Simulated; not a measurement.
# TaHO+ (doublet): one geometry, many settings

What do other methods and options give for TaHO+ (doublet) at this geometry, and how long do they take?

Method: the settings change from run to run; program: unnamed code, Gaussian basis.

23 further runs of the same task are left out: 3 for a known fault of the program, 7 that didn't finish, 13 set aside as unsound or not needed. Runs told in other sessions of the task aren't counted.

### Step 1. What is computed

The geometry is a PBE0/def2-TZVP stationary point (not a proven minimum) of the parent state, kept for this charge and spin. No spin-orbit coupling is included. Elements past krypton take def2 core potentials.

3 atoms, charge 1, spin multiplicity 2.

Atoms are counted from 1 here; the program's logs count them from 0.

Bond lengths: Ta1–O2 1.802 Å, O2–H3 0.954 Å. Angles: Ta1–O2–H3 180.0°.

### Step 2. CCSD on UHF/def2-SVP

in.yaml reads:

```yaml
crystal:
  periodic: [false, false, false]
  atoms:
    - {symbol: Ta, position_ang: [0.000000, 0.000000, 1.519200]}
    - {symbol: O, position_ang: [0.000000, 0.000000, -0.282800]}
    - {symbol: H, position_ang: [0.000000, 0.000000, -1.236400]}
basis:
  gaussian: {orbitals: def2-SVP}
total_charge: 1
magnetization: {spin_polarized: true, initial_magnetization: 1}
correlation: {method: ccsd, electrons: valence}
accuracy: high
scf: {lower_state_search: off}
```

Run with:

```console
> dft run in.yaml --threads 1 --pin off --events-out ev --progress --plain --max-ram 2393MiB
```

The program printed, shortened:

```text
Functional definition: HF
  name "HF"
  cite "Fock, Z. Phys. 61, 126 (1930) doi:10.1007/BF01340294"
  parent pbe
[...]
988 factors; integrals over basis functions are off by at most 3.1e-9 eV
[...]
mean field -3577.59646152 eV, -131.4742449788 hartree, gradient 4.9e-8 eV, S^2 0.866844; 0 other end points of the search recorded, 0 dependent functions left out
1 core orbitals not correlated: weight in the atoms' cores, before any rotation towards them, 1.000 or more for the frozen orbitals, at most 0.000 for the correlated occupied ones
reference -3577.59646152 eV, -131.4742449788 hartree; 10, 9 occupied and 40, 41 virtual orbitals, 988 factors
second order -10.61389173 eV of doubles, -0.00000000 eV of singles
cycle   1  -10.26415382 eV  change    3.5e-1 eV  update   1.4e-1
[...]
cycle  35  -10.83830530 eV  change   9.4e-10 eV  update  9.9e-10
Total energy: -3588.43476682 eV, -131.8725453522 hartree
Checks for a lower state left out: stability, starts, cluster_reference, orbital_swaps, neighbouring_geometries, increment
```

Wall time 6 s (1 thread of Arm Neoverse V1, shared host).

From the report: ⟨S²⟩ of the determinant 0.867 (pure doublet: 0.75); correlation -10.8383 eV; T1 0.035; largest double amplitude 0.17.

### Step 3. HF (ROHF)/def2-SVP

in.yaml: that of step 2 with these lines changed.

```diff
@@ -9,5 +9,4 @@
 total_charge: 1
-magnetization: {spin_polarized: true, initial_magnetization: 1}
-correlation: {method: ccsd, electrons: valence}
-accuracy: high
-scf: {lower_state_search: off}
+magnetization: {spin_polarized: false, initial_magnetization: 1}
+hamiltonian: {xc: hf}
+output: {orbitals: {seedname: orbitals}}
```

Same command.

The program printed, shortened:

```text
Functional definition: HF
  name "HF"
  cite "Fock, Z. Phys. 61, 126 (1930) doi:10.1007/BF01340294"
  parent pbe
[...]
498 factors; integrals over basis functions are off by at most 1.0e-3 eV
[...]
mean field -3577.49072013 eV, -131.4703590544 hartree, gradient 5.8e-6 eV, S^2 0.750000; 4 other end points of the search recorded, 0 dependent functions left out
reference -3577.49072013 eV, -131.4703590544 hartree; 11, 10 occupied and 40, 41 virtual orbitals, 498 factors
Total energy: -3577.49072013 eV, -131.4703590544 hartree
```

Run time: 1.3 s. Hardware: 1 thread of Arm Neoverse V1, shared host.

### Step 4. CCSD(T)/def2-SVP

in.yaml: that of step 3 with these lines changed.

```diff
@@ -9,4 +9,4 @@
 total_charge: 1
-magnetization: {spin_polarized: false, initial_magnetization: 1}
-hamiltonian: {xc: hf}
-output: {orbitals: {seedname: orbitals}}
+magnetization: {spin_polarized: true, initial_magnetization: 1}
+hamiltonian: {xc: {name: r2SCAN}, pseudopotentials: {relativity: scalar}}
+correlation: {method: ccsd_t, electrons: outside_noble_gas}
```

Launched as before.

The program printed, shortened:

```text
Functional definition: r2SCAN
  name "r2SCAN"
  cite "Furness, Kaplan, Ning, Perdew & Sun, J. Phys. Chem. Lett. 11, 8208 (2020) doi:10.1021/acs.jpclett.0c02405"
  cite "Furness, Kaplan, Ning, Perdew & Sun, J. Phys. Chem. Lett. 11, 9248 (2020) doi:10.1021/acs.jpclett.0c03077"
  parent r2scan
[...]
498 factors; integrals over basis functions are off by at most 1.0e-3 eV
[...]
mean field -3604.78400178 eV, -132.4733686552 hartree, gradient 2.9e-6 eV, S^2 1.620828; 8 other end points of the search recorded, 0 dependent functions left out
5 core orbitals not correlated: weight in the atoms' cores, before any rotation towards them, 0.965 or more for the frozen orbitals, at most 0.028 for the correlated occupied ones
reference -3578.83899332 eV, -131.5199071802 hartree; 6, 5 occupied and 40, 41 virtual orbitals, 498 factors
second order -7.64865643 eV of doubles, -0.47140260 eV of singles
cycle   1  -7.00575573 eV  change     1.1e0 eV  update   1.7e-1
[...]
cycle  32  -7.78316343 eV  change    1.3e-5 eV  update   7.8e-6
perturbative correction -0.46492629 eV, -0.0170857260 hartree
WARN: the results are in doubt because among natural orbitals the method converges to other amplitudes
Total energy: -3587.08708303 eV, -131.8230188865 hartree
Relativity: scalar
In doubt: among natural orbitals the method converges to other amplitudes
```

It took 20 s on 1 thread of Arm Neoverse V1, shared host.

From the report: ⟨S²⟩ of the determinant 1.621 (pure doublet: 0.75); correlation -8.2481 eV; T1 0.035; largest double amplitude 0.33. The determinant of CCSD(T) (⟨S²⟩ 1.62) is far from a pure spin state, so its energy mixes those of several spin states; high orders of coupled cluster remove much of that, low ones don't. The orbitals are Kohn-Sham ones, so correlation energy and T1 don't compare with those on Hartree-Fock orbitals. Mind the lines of doubt at the end of the log.

### Step 5. HF (UHF)/def2-SVP

in.yaml: that of step 4 with these lines changed.

```diff
@@ -10,3 +10,4 @@
 magnetization: {spin_polarized: true, initial_magnetization: 1}
-hamiltonian: {xc: {name: r2SCAN}, pseudopotentials: {relativity: scalar}}
-correlation: {method: ccsd_t, electrons: outside_noble_gas}
+hamiltonian: {xc: hf}
+accuracy: high
+output: {orbitals: {seedname: orbitals}}
```

Launched as before.

The program printed, shortened:

```text
Functional definition: HF
  name "HF"
  cite "Fock, Z. Phys. 61, 126 (1930) doi:10.1007/BF01340294"
  parent pbe
[...]
988 factors; integrals over basis functions are off by at most 3.1e-9 eV
[...]
mean field -3578.10746834 eV, -131.4930241333 hartree, gradient 2.7e-8 eV, S^2 1.643628; 11 other end points of the search recorded, 0 dependent functions left out
reference -3578.10746834 eV, -131.4930241333 hartree; 11, 10 occupied and 40, 41 virtual orbitals, 988 factors
Total energy: -3578.10746834 eV, -131.4930241333 hartree
```

Run time: 4.5 s. Hardware: 1 thread of Arm Neoverse V1, shared host.

From the report: ⟨S²⟩ of the determinant 1.644 (pure doublet: 0.75). The determinant of HF (⟨S²⟩ 1.64) is far from a pure spin state, so its energy mixes those of several spin states; that is harmless only where they are near-degenerate.

### Step 6. CCSD(T)/def2-SVP

in.yaml: that of step 5 with these lines changed.

```diff
@@ -10,4 +10,3 @@
 magnetization: {spin_polarized: true, initial_magnetization: 1}
-hamiltonian: {xc: hf}
-accuracy: high
-output: {orbitals: {seedname: orbitals}}
+hamiltonian: {xc: {name: PBE}}
+correlation: {method: ccsd_t, electrons: outside_noble_gas}
```

The command is unchanged.

The program printed, shortened:

```text
Functional definition: PBE
  name "PBE"
  cite "Perdew, Burke & Ernzerhof, Phys. Rev. Lett. 77, 3865 (1996) doi:10.1103/PhysRevLett.77.3865"
  parent pbe
[...]
498 factors; integrals over basis functions are off by at most 1.0e-3 eV
[...]
mean field -3602.30625853 eV, -132.3823132701 hartree, gradient 3.7e-6 eV, S^2 1.500719; 22 other end points of the search recorded, 0 dependent functions left out
5 core orbitals not correlated: weight in the atoms' cores, before any rotation towards them, 0.963 or more for the frozen orbitals, at most 0.030 for the correlated occupied ones
reference -3577.19658869 eV, -131.4595499236 hartree; 6, 5 occupied and 40, 41 virtual orbitals, 498 factors
second order -7.89201302 eV of doubles, -0.70577538 eV of singles
cycle   1  -7.17733750 eV  change     1.3e0 eV  update   1.9e-1
[...]
cycle  31  -8.04416832 eV  change    4.0e-6 eV  update   2.1e-6
perturbative correction -0.51986988 eV, -0.0191048658 hartree
WARN: the results are in doubt because among natural orbitals the method converges to other amplitudes
Total energy: -3585.76062690 eV, -131.7742725227 hartree
In doubt: among natural orbitals the method converges to other amplitudes
```

Run time: 28 s. Hardware: 1 thread of Arm Neoverse V1, shared host.

From the report: ⟨S²⟩ of the determinant 1.501 (pure doublet: 0.75); correlation -8.5640 eV; T1 0.065; largest double amplitude 0.36. The determinant of CCSD(T) (⟨S²⟩ 1.50) is far from a pure spin state, so its energy mixes those of several spin states; high orders of coupled cluster remove much of that, low ones don't. The orbitals are Kohn-Sham ones, so correlation energy and T1 don't compare with those on Hartree-Fock orbitals. Mind the lines of doubt at the end of the log.

### Step 7. BCCD(T) on ROHF/def2-SVP

in.yaml: that of step 6 with these lines changed.

```diff
@@ -9,4 +9,4 @@
 total_charge: 1
-magnetization: {spin_polarized: true, initial_magnetization: 1}
-hamiltonian: {xc: {name: PBE}}
-correlation: {method: ccsd_t, electrons: outside_noble_gas}
+magnetization: {spin_polarized: false, initial_magnetization: 1}
+correlation: {method: bccd_t, electrons: outside_noble_gas, diis_vectors: 4}
+accuracy: high
```

Same command.

The program printed, shortened:

```text
Functional definition: HF
  name "HF"
  cite "Fock, Z. Phys. 61, 126 (1930) doi:10.1007/BF01340294"
  parent pbe
[...]
988 factors; integrals over basis functions are off by at most 3.1e-9 eV
[...]
mean field -3577.49080958 eV, -131.4703623417 hartree, gradient 2.0e-8 eV, S^2 0.750000; 20 other end points of the search recorded, 0 dependent functions left out
[...]
determinant -3577.49080958 eV, -131.4703623417 hartree, with singles and doubles -3585.07644753 eV, -131.7491293946 hartree
determinant -3576.96112434 eV, -131.4508967680 hartree, with singles and doubles -3584.20522237 eV, -131.7171124606 hartree
determinant -3576.29315633 eV, -131.4263493966 hartree, with singles and doubles -3583.96454949 eV, -131.7082678955 hartree
determinant -3575.72742173 eV, -131.4055590334 hartree, with singles and doubles -3582.97482303 eV, -131.6718961189 hartree
[...]
determinant -3574.84756984 eV, -131.3732250727 hartree, with singles and doubles -3581.99343115 eV, -131.6358306324 hartree
determinant -3574.72239046 eV, -131.3686248157 hartree, with singles and doubles -3582.56919059 eV, -131.6569894015 hartree
determinant -3574.23314206 eV, -131.3506452686 hartree, with singles and doubles -3581.37397818 eV, -131.6130661558 hartree
unrestricted determinant -3578.10746834 eV, -131.4930241333 hartree, S^2 1.6436
5 core orbitals not correlated: weight in the atoms' cores, before any rotation towards them, 0.978 or more for the frozen orbitals, at most 0.016 for the correlated occupied ones
reference -3577.49080958 eV, -131.4703623417 hartree; 6, 5 occupied and 40, 41 virtual orbitals, 988 factors
second order -7.27381804 eV of doubles, -0.01000155 eV of singles
cycle   1  -7.51329228 eV  change    7.2e-2 eV  update   2.8e-2
[...]
cycle  40  -7.54159963 eV  change  -4.6e-10 eV  update   1.2e-9
perturbative correction -0.39662336 eV, -0.0145756397 hartree
Total energy: -3585.42903258 eV, -131.7620866561 hartree
```

Run time: 26 s. Hardware: 1 thread of Arm Neoverse V1, shared host; peak memory 0.26 GiB.

From the report: correlation -7.9382 eV; largest double amplitude 0.20.

### Step 8. CCSD(T) on ROHF/def2-SVP

in.yaml: that of step 7 with these lines changed.

```diff
@@ -10,3 +10,4 @@
 magnetization: {spin_polarized: false, initial_magnetization: 1}
-correlation: {method: bccd_t, electrons: outside_noble_gas, diis_vectors: 4}
-accuracy: high
+correlation: {method: ccsd_t, electrons: valence}
+scf: {lower_state_search: light}
+output: {forces: true}
```

Launched as before.

The program printed, shortened:

```text
Functional definition: HF
  name "HF"
  cite "Fock, Z. Phys. 61, 126 (1930) doi:10.1007/BF01340294"
  parent pbe
[...]
498 factors; integrals over basis functions are off by at most 1.0e-3 eV
[...]
mean field -3577.49072013 eV, -131.4703590544 hartree, gradient 1.8e-6 eV, S^2 0.750000; 20 other end points of the search recorded, 0 dependent functions left out
[...]
determinant -3577.49072013 eV, -131.4703590544 hartree, with singles and doubles -3588.42488684 eV, -131.8721822697 hartree
determinant -3576.96103644 eV, -131.4508935380 hartree, with singles and doubles -3587.41711844 eV, -131.8351474640 hartree
determinant -3576.29305325 eV, -131.4263456083 hartree, with singles and doubles -3587.31468591 eV, -131.8313831381 hartree
determinant -3575.72732875 eV, -131.4055556166 hartree, with singles and doubles -3586.38493257 eV, -131.7972153330 hartree
[...]
unrestricted determinant -3578.10737733 eV, -131.4930207887 hartree, S^2 1.6436
1 core orbitals not correlated: weight in the atoms' cores, before any rotation towards them, 1.000 or more for the frozen orbitals, at most 0.000 for the correlated occupied ones
reference -3577.49072013 eV, -131.4703590544 hartree; 10, 9 occupied and 40, 41 virtual orbitals, 498 factors
second order -10.72551681 eV of doubles, -0.04372197 eV of singles
cycle   1  -10.93999470 eV  change   -5.8e-3 eV  update   3.8e-3
[...]
cycle  17  -10.94221021 eV  change    3.4e-7 eV  update   1.6e-7
perturbative correction -0.44438718 eV, -0.0163309276 hartree
[...]
Total energy: -3588.87731752 eV, -131.8888087905 hartree
Atom 0 at     0.000000     0.000000     1.519200 Å, force    -0.000000    -0.000000    -1.282436 eV/Å
Atom 1 at     0.000000     0.000000    -0.282800 Å, force     0.000000     0.000000     2.366310 eV/Å
Atom 2 at     0.000000     0.000000    -1.236400 Å, force     0.000000     0.000000    -1.083874 eV/Å
Dipole moment:    -0.000000     0.000000    -0.038287 e Å
```

Wall time 31 s (1 thread of Arm Neoverse V1, shared host); peak memory 0.25 GiB.

From the report: correlation -11.3866 eV; T1 0.029; largest double amplitude 0.17.

### Step 9. All runs side by side

 † marks a result that the program doubts.

```csv
level,correlated,functions,energy (eV),time
CCSD on UHF/def2-SVP,valence,51,-3588.4348,6 s
HF (ROHF)/def2-SVP,,51,-3577.4907,1.3 s
"CCSD(T)/def2-SVP (on r2SCAN orbitals, relativity set) †",outside noble gas,51,-3587.0871,20 s
HF (UHF)/def2-SVP,,51,-3578.1075,4.5 s
CCSD(T)/def2-SVP (on PBE orbitals) †,outside noble gas,51,-3585.7606,28 s
BCCD(T) on ROHF/def2-SVP,outside noble gas,51,-3585.4290,26 s
CCSD(T) on ROHF/def2-SVP,valence,51,-3588.8773,31 s
```

### Step 10. What came out

```
quantity                           value
    runs                               7
quickest       HF (ROHF)/def2-SVP, 1.3 s
 slowest  CCSD(T) on ROHF/def2-SVP, 31 s
```

**Reading.** Total energies in different bases, with other cores or another treatment of relativity can't be set against each other. CCSD(T) on ROHF/def2-SVP took 24 times as long as HF (ROHF)/def2-SVP; the jobs differ in more than the method.
